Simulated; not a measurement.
**CH₃Ge (doublet): one geometry, many settings**

Aim: run CH₃Ge (doublet) at one geometry under a spread of methods and options, and see what each costs and gives.

Method: the settings change from run to run; program: unnamed code, Gaussian basis.

16 further runs of the same task are left out: 4 that didn't finish, 12 set aside as unsound or not needed.

## 1. What is computed

The geometry is a PBE0/def2-TZVP stationary point (not a proven minimum). No spin-orbit coupling is included. The filled d shell of Ge may be among the frozen orbitals whatever the setting's name suggests; the logs give the count.

5 atoms, charge 0, spin multiplicity 2.

Atoms are counted from 1 here; the program's logs count them from 0.

Bond lengths: Ge1–C2 1.885 Å, Ge1–H3 1.585 Å, C2–H4 1.090 Å, C2–H5 1.087 Å. Angles: C2–Ge1–H3 99.2°, Ge1–C2–H4 120.5°, Ge1–C2–H5 123.1°, H4–C2–H5 113.6°.

## 2. CCSD/6-31G

in.yaml

```yaml
crystal:
  periodic: [false, false, false]
  atoms:
    - {symbol: Ge, position_ang: [-0.010779, 0.032151, 0.310414]}
    - {symbol: C, position_ang: [0.050474, -0.062529, -1.571171]}
    - {symbol: H, position_ang: [0.350811, -1.472587, 0.652420]}
    - {symbol: H, position_ang: [-0.400886, -0.903724, -2.097076]}
    - {symbol: H, position_ang: [0.225451, 0.804390, -2.203997]}
basis:
  gaussian: {orbitals: 6-31G}
magnetization: {spin_polarized: false, initial_magnetization: 1}
hamiltonian: {xc: {name: PBE}}
correlation: {method: ccsd, electrons: outside_noble_gas}
```

The run is started by

```sh
> dft run in.yaml --threads 1 --pin off --events-out ev --progress --plain --max-ram 2393MiB
```

Standard output (excerpt; [...] marks lines left out):

```text
Functional definition: PBE
  name "PBE"
  cite "Perdew, Burke & Ernzerhof, Phys. Rev. Lett. 77, 3865 (1996) doi:10.1103/PhysRevLett.77.3865"
  parent pbe
[...]
473 factors; integrals over basis functions are off by at most 4.8e-4 eV
[...]
mean field -57581.28211931 eV, -2116.0730878896 hartree, gradient 6.1e-6 eV, S^2 0.750000; 3 other end points of the search recorded, 0 dependent functions left out
[...]
15 core orbitals not correlated: weight in the atoms' cores, before any rotation towards them, 0.996 or more for the frozen orbitals, at most 0.001 for the correlated occupied ones
reference -57538.37278867 eV, -2114.4961990736 hartree; 6, 5 occupied and 23, 24 virtual orbitals, 473 factors
second order -4.19744333 eV of doubles, -0.39342278 eV of singles
cycle   1  -4.68002686 eV  change   -9.4e-2 eV  update   8.6e-2
[...]
cycle  14  -5.04699275 eV  change   -4.0e-6 eV  update   8.5e-6
Total energy: -57543.41978142 eV, -2114.6816726364 hartree
```

It took 5.5 s on 1 thread of Arm Neoverse N1, shared host.

From the report: correlation -5.0470 eV; T1 0.032; largest double amplitude 0.12. The orbitals are Kohn-Sham ones, so correlation energy and T1 don't compare with those on Hartree-Fock orbitals.

## 3. CASSCF(11,7)/cc-pVDZ

in.yaml: that of step 2 with these lines changed.

```diff
@@ -9,5 +9,5 @@
 basis:
-  gaussian: {orbitals: 6-31G}
+  gaussian: {orbitals: cc-pVDZ}
 magnetization: {spin_polarized: false, initial_magnetization: 1}
-hamiltonian: {xc: {name: PBE}}
-correlation: {method: ccsd, electrons: outside_noble_gas}
+correlation: {active_space: {window: {electrons: 11, orbitals: 7}}}
+scf: {lower_state_search: off}
```

The command is unchanged.

Standard output (excerpt; [...] marks lines left out):

```text
Functional definition: HF
  name "HF"
  cite "Fock, Z. Phys. 61, 126 (1930) doi:10.1007/BF01340294"
  parent pbe
[...]
589 factors; integrals over basis functions are off by at most 1.1e-3 eV
[...]
mean field -57548.23253520 eV, -2114.8585380755 hartree, gradient 1.6e-6 eV, S^2 0.750000; 0 other end points of the search recorded, 0 dependent functions left out
reference -57548.23253520 eV, -2114.8585380755 hartree; 21, 20 occupied and 35, 36 virtual orbitals, 589 factors
state -57548.82065046 eV, -2114.8801509128 hartree
Total energy: -57548.82065046 eV, -2114.8801509128 hartree
Checks for a lower state left out: stability, starts, cluster_reference, orbital_swaps, neighbouring_geometries, increment
```

Wall time 1.9 s (1 thread of Arm Neoverse N1, shared host).

From the report: 147 determinants; active occupations 2.00, 2.00, 2.00, 2.00, 1.88, 1.00, 0.12.

## 4. HF/cc-pVDZ

in.yaml: that of step 3 with these lines changed.

```diff
@@ -9,5 +9,5 @@
 basis:
-  gaussian: {orbitals: cc-pVDZ}
+  gaussian: {orbitals: cc-pVDZ, fitting: {mean_field: def2-universal-jkfit}}
 magnetization: {spin_polarized: false, initial_magnetization: 1}
-correlation: {active_space: {window: {electrons: 11, orbitals: 7}}}
-scf: {lower_state_search: off}
+hamiltonian: {xc: hf}
+output: {forces: true, orbitals: {seedname: orbitals}}
```

Launched as before.

Standard output (excerpt; [...] marks lines left out):

```text
Functional definition: HF
  name "HF"
  cite "Fock, Z. Phys. 61, 126 (1930) doi:10.1007/BF01340294"
  parent pbe
[...]
395 factors; integrals over basis functions are off by at most 4.1e-1 eV
[...]
mean field -57548.23129402 eV, -2114.8584924630 hartree, gradient 3.1e-5 eV, S^2 0.750000; 0 other end points of the search recorded, 0 dependent functions left out
[...]
reference -57548.23129402 eV, -2114.8584924630 hartree; 21, 20 occupied and 35, 36 virtual orbitals, 395 factors
Total energy: -57548.23129402 eV, -2114.8584924630 hartree
Atom 0 at    -0.010779     0.032151     0.310414 Å, force     0.125732     0.395145     1.511501 eV/Å
Atom 1 at     0.050474    -0.062529    -1.571171 Å, force    -0.302926    -0.264765    -1.211102 eV/Å
Atom 2 at     0.350811    -1.472587     0.652420 Å, force    -0.080352    -0.096802    -0.186322 eV/Å
Atom 3 at    -0.400886    -0.903724    -2.097076 Å, force     0.230843    -0.021266    -0.140675 eV/Å
Atom 4 at     0.225451     0.804390    -2.203997 Å, force     0.026703    -0.012312     0.026597 eV/Å
Dipole moment:    -0.025261    -0.042110    -0.264191 e Å
```

Wall time 1.1 s (1 thread of Arm Neoverse N1, shared host).

## 5. CASSCF(5,5)/STO-3G

in.yaml: that of step 4 with these lines changed.

```diff
@@ -9,5 +9,4 @@
 basis:
-  gaussian: {orbitals: cc-pVDZ, fitting: {mean_field: def2-universal-jkfit}}
+  gaussian: {orbitals: STO-3G}
 magnetization: {spin_polarized: false, initial_magnetization: 1}
-hamiltonian: {xc: hf}
-output: {forces: true, orbitals: {seedname: orbitals}}
+correlation: {active_space: {window: {electrons: 5, orbitals: 5}}}
```

The command is unchanged.

Standard output:

```text
Functional definition: HF
  name "HF"
  cite "Fock, Z. Phys. 61, 126 (1930) doi:10.1007/BF01340294"
  parent pbe
  exchange = exact_x
  correlation = 0
284 factors; integrals over basis functions are off by at most 2.7e-5 eV
mean field evaluation 1: about -56892.0402 eV, gradient 7.7e0 eV
mean field evaluation 2: about -56892.0609 eV, gradient 7.6e0 eV
mean field evaluation 4: about -56892.9354 eV, gradient 1.9e0 eV
mean field evaluation 8: about -56893.0817 eV, gradient 8.9e-2 eV
mean field evaluation 16: about -56892.5273 eV, gradient 6.6e0 eV
mean field -56893.08126570 eV, -2090.7821729988 hartree, gradient 8.7e-6 eV, S^2 0.750000; 1 other end points of the search recorded, 0 dependent functions left out
reference -56893.08126570 eV, -2090.7821729988 hartree; 21, 20 occupied and 5, 6 virtual orbitals, 284 factors
state -56894.21305300 eV, -2090.8237654149 hartree
Total energy: -56894.21305300 eV, -2090.8237654149 hartree
```

It took 0.72 s on 1 thread of Arm Neoverse N1, shared host.

From the report: 100 determinants; active occupations 1.98, 1.81, 1.01, 0.18, 0.03.

## 6. MRCISD+Q(relaxed)(11,6)/STO-3G

in.yaml: that of step 5 with these lines changed.

```diff
@@ -11,2 +11,2 @@
 magnetization: {spin_polarized: false, initial_magnetization: 1}
-correlation: {active_space: {window: {electrons: 5, orbitals: 5}}}
+correlation: {method: fic_mrcisd_q_relaxed, electrons: outside_noble_gas, active_space: {window: {electrons: 11, orbitals: 6}}}
```

Launched as before.

Standard output (excerpt; [...] marks lines left out):

```text
Functional definition: HF
  name "HF"
  cite "Fock, Z. Phys. 61, 126 (1930) doi:10.1007/BF01340294"
  parent pbe
[...]
284 factors; integrals over basis functions are off by at most 2.7e-5 eV
[...]
mean field -56893.08126570 eV, -2090.7821729988 hartree, gradient 8.7e-6 eV, S^2 0.750000; 1 other end points of the search recorded, 0 dependent functions left out
reference -56893.08126570 eV, -2090.7821729988 hartree; 21, 20 occupied and 5, 6 virtual orbitals, 284 factors
state -56893.08126570 eV, -2090.7821729988 hartree
contracted CI cycle   1: correlation 0.00000000 eV, 0.0000000000 hartree, residual 1.03e1 eV
contracted CI cycle   2: correlation -2.41536977 eV, -0.0887632018 hartree, residual 2.43e0 eV
contracted CI cycle   3: correlation -2.56706832 eV, -0.0943380208 hartree, residual 1.18e0 eV
contracted CI cycle   4: correlation -2.61505614 eV, -0.0961015407 hartree, residual 4.37e-1 eV
contracted CI cycle   5: correlation -2.62771737 eV, -0.0965668323 hartree, residual 2.84e-1 eV
contracted CI cycle   6: correlation -2.63101860 eV, -0.0966881502 hartree, residual 1.49e-1 eV
contracted CI cycle   7: correlation -2.63170572 eV, -0.0967134015 hartree, residual 7.33e-2 eV
contracted CI cycle   8: correlation -2.63193836 eV, -0.0967219508 hartree, residual 3.27e-2 eV
contracted CI cycle   9: correlation -2.63198382 eV, -0.0967236212 hartree, residual 1.37e-2 eV
contracted CI cycle  10: correlation -2.63199127 eV, -0.0967238950 hartree, residual 5.48e-3 eV
contracted CI cycle  11: correlation -2.63199221 eV, -0.0967239296 hartree, residual 2.36e-3 eV
contracted CI cycle  12: correlation -2.63199237 eV, -0.0967239355 hartree, residual 9.45e-4 eV
contracted CI cycle  13: correlation -2.63199240 eV, -0.0967239365 hartree, residual 2.82e-4 eV
state -56893.08126570 eV, -2090.7821729988 hartree; corrected -56895.98588506 eV, -2090.8889157915 hartree
Total energy: -56895.98588506 eV, -2090.8889157915 hartree
```

Wall time 0.81 s (1 thread of Arm Neoverse N1, shared host).

From the report: 6 determinants; active occupations 2.00, 2.00, 2.00, 2.00, 2.00, 1.00.

## 7. BCCD on UHF/6-31G

in.yaml: that of step 6 with these lines changed.

```diff
@@ -9,4 +9,5 @@
 basis:
-  gaussian: {orbitals: STO-3G}
-magnetization: {spin_polarized: false, initial_magnetization: 1}
-correlation: {method: fic_mrcisd_q_relaxed, electrons: outside_noble_gas, active_space: {window: {electrons: 11, orbitals: 6}}}
+  gaussian: {orbitals: 6-31G}
+magnetization: {spin_polarized: true, initial_magnetization: 1}
+correlation: {method: bccd, electrons: valence, diis_vectors: 4}
+output: {forces: true}
```

Launched as before.

Standard output (excerpt; [...] marks lines left out):

```text
Functional definition: HF
  name "HF"
  cite "Fock, Z. Phys. 61, 126 (1930) doi:10.1007/BF01340294"
  parent pbe
[...]
473 factors; integrals over basis functions are off by at most 4.8e-4 eV
[...]
mean field -57539.62917677 eV, -2114.5423704847 hartree, gradient 2.4e-6 eV, S^2 1.020853; 5 other end points of the search recorded, 0 dependent functions left out
determinant -57539.62917677 eV, -2114.5423704847 hartree, with singles and doubles -57547.52857554 eV, -2114.8326680352 hartree
determinant -57539.12497559 eV, -2114.5238414333 hartree, with singles and doubles -57547.28411102 eV, -2114.8236841298 hartree
determinant -57538.73841209 eV, -2114.5096354866 hartree, with singles and doubles -57547.49123611 eV, -2114.8312958366 hartree
determinant -57538.31966545 eV, -2114.4942468313 hartree, with singles and doubles -57546.23034651 eV, -2114.7849589985 hartree
[...]
reference -57539.62917677 eV, -2114.5423704847 hartree; 11, 10 occupied and 23, 24 virtual orbitals, 473 factors
second order -7.38479413 eV of doubles, -0.00000000 eV of singles
cycle   1  -7.93991466 eV  change   -5.2e-3 eV  update   4.1e-2
[...]
cycle  23  -7.90325191 eV  change   -6.0e-7 eV  update   6.1e-7
[...]
Total energy: -57547.53242867 eV, -2114.8328096353 hartree
Atom 0 at    -0.010779     0.032151     0.310414 Å, force     0.018821     0.157905     0.118218 eV/Å
Atom 1 at     0.050474    -0.062529    -1.571171 Å, force    -0.010133     0.137503    -0.066767 eV/Å
Atom 2 at     0.350811    -1.472587     0.652420 Å, force     0.011937    -0.258625     0.183485 eV/Å
Atom 3 at    -0.400886    -0.903724    -2.097076 Å, force    -0.066372    -0.278162    -0.097636 eV/Å
Atom 4 at     0.225451     0.804390    -2.203997 Å, force     0.045746     0.241379    -0.137300 eV/Å
Dipole moment:     0.000976    -0.020528    -0.152902 e Å
```

Wall time 25 s (1 thread of Arm Neoverse N1, shared host).

From the report: ⟨S²⟩ of the determinant 1.021 (pure doublet: 0.75); correlation -7.9033 eV; largest double amplitude 0.13.

## 8. The runs in one table

| level | correlated | functions | energy (eV) | time |
| --- | --- | --- | --- | --- |
| CCSD/6-31G (on PBE orbitals) | outside noble gas | 44 | -57543.4198 | 5.5 s |
| CASSCF(11,7)/cc-pVDZ |  | 56 | -57548.8207 | 1.9 s |
| HF/cc-pVDZ |  | 56 | -57548.2313 | 1.1 s |
| CASSCF(5,5)/STO-3G |  | 26 | -56894.2131 | 0.72 s |
| MRCISD+Q(relaxed)(11,6)/STO-3G | outside noble gas | 26 | -56895.9859 | 0.81 s |
| BCCD on UHF/6-31G | valence | 44 | -57547.5324 | 25 s |

## 9. Outcome

| quantity | value |
| --- | --- |
| runs | 6 |
| quickest | CASSCF(5,5)/STO-3G, 0.72 s |
| slowest | BCCD on UHF/6-31G, 25 s |

What this shows: Total energies in different bases, with other cores or another treatment of relativity can't be set against each other. BCCD on UHF/6-31G took 34 times as long as CASSCF(5,5)/STO-3G; the jobs differ in more than the method.
